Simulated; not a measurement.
# W2N3: what a guessed cell relaxes into, part 2 of 2

Aim: relax a trial structure of W2N3 and see where it ends.

DFT PBE, scalar-relativistic, plane waves, PAW.

## Step 4: Relaxation on the finer mesh

The end of the coarse run is made exact in the group found at a tolerance of 0.06 Å and reduced to its primitive cell.

Input file input.yaml:

```yaml
crystal:
  lattice:
    - [3.4355379102, 0.0, 0.0]
    - [0.0, 3.4355379102, 0.0]
    - [0.0, 0.0, 4.8736164657]
  atoms:
    - { symbol: W, position: [0.0, 0.0, 0.7555290745] }
    - { symbol: W, position: [0.5, 0.5, 0.2056023577] }
    - { symbol: "N", position: [0.5, 0.0, 0.9683611328] }
    - { symbol: "N", position: [0.0, 0.5, 0.9683611328] }
    - { symbol: "N", position: [0.0, 0.0, 0.3721462222] }
basis:
  ecutwfc: 420
kpoints:
  mp_grid: { grid: [12, 12, 8] }
hamiltonian:
  xc: pbe
scf:
  occupations: { method: gaussian, width: 0.1 }
output:
  forces: true
  stress: true
  eigenvalues: true
relax:
  adjacent_minimum: "off"
  f_tol: 0.01
  max_steps: 80
  cell: { stress_tol: 0.05 }
```

Started as:

```bash
$ dft run input.yaml --threads 1 --pin off --max-ram 2560MiB --backend cpu --events-out ev --progress --plain --runs-dir out
```

Log, cut to the lines that bear on the results:

```text
Warning: RAYON_NUM_THREADS=1 ignored (pool sized by the plan → 1); use --threads N
[...]
Pseudopotentials: kind: paw
Pseudopotential: W, paw, valence charge 14, recommended cutoff 420 eV (normal), W.paw
Pseudopotential: N, paw, valence charge 5, recommended cutoff 420 eV (normal), N.paw
Functional definition: PBE
[...]
Crystal: 5 atoms, lattice volume = 57.523 Å³
Basis set: ecut = 420 eV, 1125 PW (Γ), exchange–correlation on 48×48×72 points (8 copies of the dense FFT grid, shifted against one another)
Bands: 27, of which v1, the nominal top of the filled ones, is band 22 counted from 1 (21 counted from 0)
Symmetry: 8 space group operations
Space group: P4mm (ITA 99), of the structure as read, at distance tolerance 3.9e-5 Å
k-points: 140 of 1152 (time reversal used)
[...]
        0.000000      -0.000000       0.001580
  P = ⅓ Tr σ = -0.0005 GPa (-0.005 kbar)
--- Band table (eV; the first three rows and the last of 140) ---
[... band rows left out ...]
[...]
--- Relaxed structure (3 steps of the walk, 3 accepted, 1 SCFs on fresh bases) ---
  F+E_penalty+E_count = -21920.11722481 eV   max|allowed force component| = 6.622e-3 eV/Å   (the final SCF, on the basis selected at the relaxed cell)
  cell:  # Å, volume = 57.5143 Å³
    - [3.436139481483355, -1.3390958005469248e-36, 2.0568511496400763e-33]
    - [-1.3390958005469248e-36, 3.436139481483355, 0.0]
    - [2.9178265216104935e-33, 0.0, 4.8711848831698745]
  atoms:
    - { symbol: W, position: [-3.2514249498692575e-34, 0.0, 0.7556443501555355] }
    - { symbol: W, position: [0.5000000000000001, 0.5000000000000001, 0.20589565591261205] }
    - { symbol: N, position: [0.5000000000000001, -4.176194859519056e-53, 0.9681859713385809] }
    - { symbol: N, position: [-1.1660282578841476e-33, 0.5000000000000001, 0.9681859713385809] }
    - { symbol: N, position: [2.3544801361122214e-34, 3.217223493417518e-86, 0.37208797125469034] }
```

Run time: 49 s. Hardware: 1 thread of Intel Xeon 6975P-C (Granite Rapids), shared host; peak memory 0.55 GiB.

Relaxation path:

| step | E - E(step 1) (eV/cell) | largest force component (eV/Å) | pressure (GPa) | volume (Å³) |
| --- | --- | --- | --- | --- |
| 1 | 0.0000 | 0.0388 | 0.01 | 57.52 |
| 2 | -0.0001 | 0.0217 | 0.02 | 57.50 |
| 3 | -0.0001 | 0.0067 | 0.00 | 57.51 |
| 4 | -0.0001 | 0.0066 | 0.00 | 57.51 |

Step 1 is the start. Step 4 repeats the geometry before it on a plane-wave basis chosen anew for that cell, so its energy need not be comparable with the rows above.

|  | before | after | change |
| --- | --- | --- | --- |
| a (Å) | 3.436 | 3.436 | 0.0 % |
| b (Å) | 3.436 | 3.436 | 0.0 % |
| c (Å) | 4.874 | 4.871 | 0.0 % |
| volume (Å³/atom) | 11.50 | 11.50 | 0.0 % |
| shortest distance (Å) | 1.868 | 1.868 | 0.0 % |
| space group (0.01 Å) | P4mm | P4mm | same |

The run keeps the 8 symmetry operations of the start, so it could not have lowered the symmetry.

## Step 5: Changed: occupations.method cold, occupations.width 0.01

Input file input.yaml:

```yaml
crystal:
  lattice:
    - [3.4361394815, 0.0, 0.0]
    - [0.0, 3.4361394815, 0.0]
    - [0.0, 0.0, 4.8711848832]
  atoms:
    - { symbol: W, position: [0.0, 0.0, 0.7556443502] }
    - { symbol: W, position: [0.5, 0.5, 0.2058956559] }
    - { symbol: "N", position: [0.5, 0.0, 0.9681859713] }
    - { symbol: "N", position: [0.0, 0.5, 0.9681859713] }
    - { symbol: "N", position: [0.0, 0.0, 0.3720879713] }
basis:
  ecutwfc: 420
kpoints:
  mp_grid: { grid: [12, 12, 8] }
hamiltonian:
  xc: pbe
scf:
  occupations: { method: cold, width: 0.01 }
output:
  forces: true
  eigenvalues: true
  stress: true
```

Started as:

```bash
$ dft run input.yaml --threads 1 --pin off --max-ram 2560MiB --backend cpu --events-out ev --progress --plain --runs-dir out
```

Log, cut to the lines that bear on the results:

```text
Warning: RAYON_NUM_THREADS=1 ignored (pool sized by the plan → 1); use --threads N
[...]
[... 4 set-up lines as earlier in the session ...]
[...]
Crystal: 5 atoms, lattice volume = 57.514 Å³
Basis set: ecut = 420 eV, 1125 PW (Γ), exchange–correlation on 48×48×72 points (8 copies of the dense FFT grid, shifted against one another)
Bands: 27, of which v1, the nominal top of the filled ones, is band 22 counted from 1 (21 counted from 0)
[... 2 set-up lines as earlier in the session ...]
k-points: 140 of 1152 (time reversal used)
[...]
SCF converged after 7 iterations
Stability not checked: this state was not tested for a lower state beside it, because cold or Methfessel-Paxton smearing, or corrected tetrahedra, fill the levels in a way that the test cannot read (fill_not_monotonic; see scf.lower_state_search)
Free energy (F): -21920.110470 eV
[...]
E sigma→0 (E₀):  -21920.110496 eV
Entropy (-TS):   0.000081 eV (0.016 meV/atom)
Fermi energy:    16.596341 eV
[...]
--- Forces (eV/Å), atoms counted from 1 ---
  atom   1  W     -0.00000000     0.00000000     0.00814697
  atom   2  W      0.00000000     0.00000000    -0.00653989
  atom   3  N     -0.00000000     0.00000000    -0.00673230
  atom   4  N     -0.00000000     0.00000000    -0.00673230
  atom   5  N      0.00000000     0.00000000     0.01169074
[...]
--- Stress (GPa, compression-positive) ---
        0.010176       0.000000      -0.000000
        0.000000       0.010176       0.000000
       -0.000000       0.000000      -0.116433
  P = ⅓ Tr σ = -0.0320 GPa (-0.320 kbar)
--- Band table (eV; the first three rows and the last of 140) ---
[... band rows left out ...]
[...]
```

Run time: 8.6 s. Hardware: 1 thread of Intel Xeon 6975P-C (Granite Rapids), shared host; peak memory 0.53 GiB.

| run | ending | energy change | pressure (GPa) | gap (eV) | force (eV/Å) | cycles | time |
| --- | --- | --- | --- | --- | --- | --- | --- |
| step 4 | converged | 0 | 0.0 | 0.00 | 0.01 | - | 49 s |
| variant | converged | 0.0 meV/atom (σ→0) | 0.0 | 0.00 | 0.01 | 7 | 8.6 s |

Changing the smearing hardly moves the energy: 0.0 meV/atom.

## Step 6: Results

The summary covers parts 1 to 2. Changes of volume or cell count from the first structure of part 1.

| quantity | value |
| --- | --- |
| symmetry at the end (tolerance 0.05 Å) | space group P4mm (No. 99) |
| conventional cell | a = 3.436 Å, b = 3.436 Å, c = 4.871 Å, α = 90.00°, β = 90.00°, γ = 90.00° |
| volume | 11.50 Å³/atom |
| energy over the elements (uncorrected; H, N, O, F and Cl as molecules) | +0.32 eV/atom |
| gap on the mesh | none (metal) |

The space group P4mm (No. 99) is kept, and the volume per atom shrinks by 3.5 % from the first guess. With a positive formation energy it can't be a ground state. No finished test with a distortion of lower symmetry is shown, so the end may be a saddle point. Spin-orbit coupling is left out for W. Other magnetic orders were not searched.
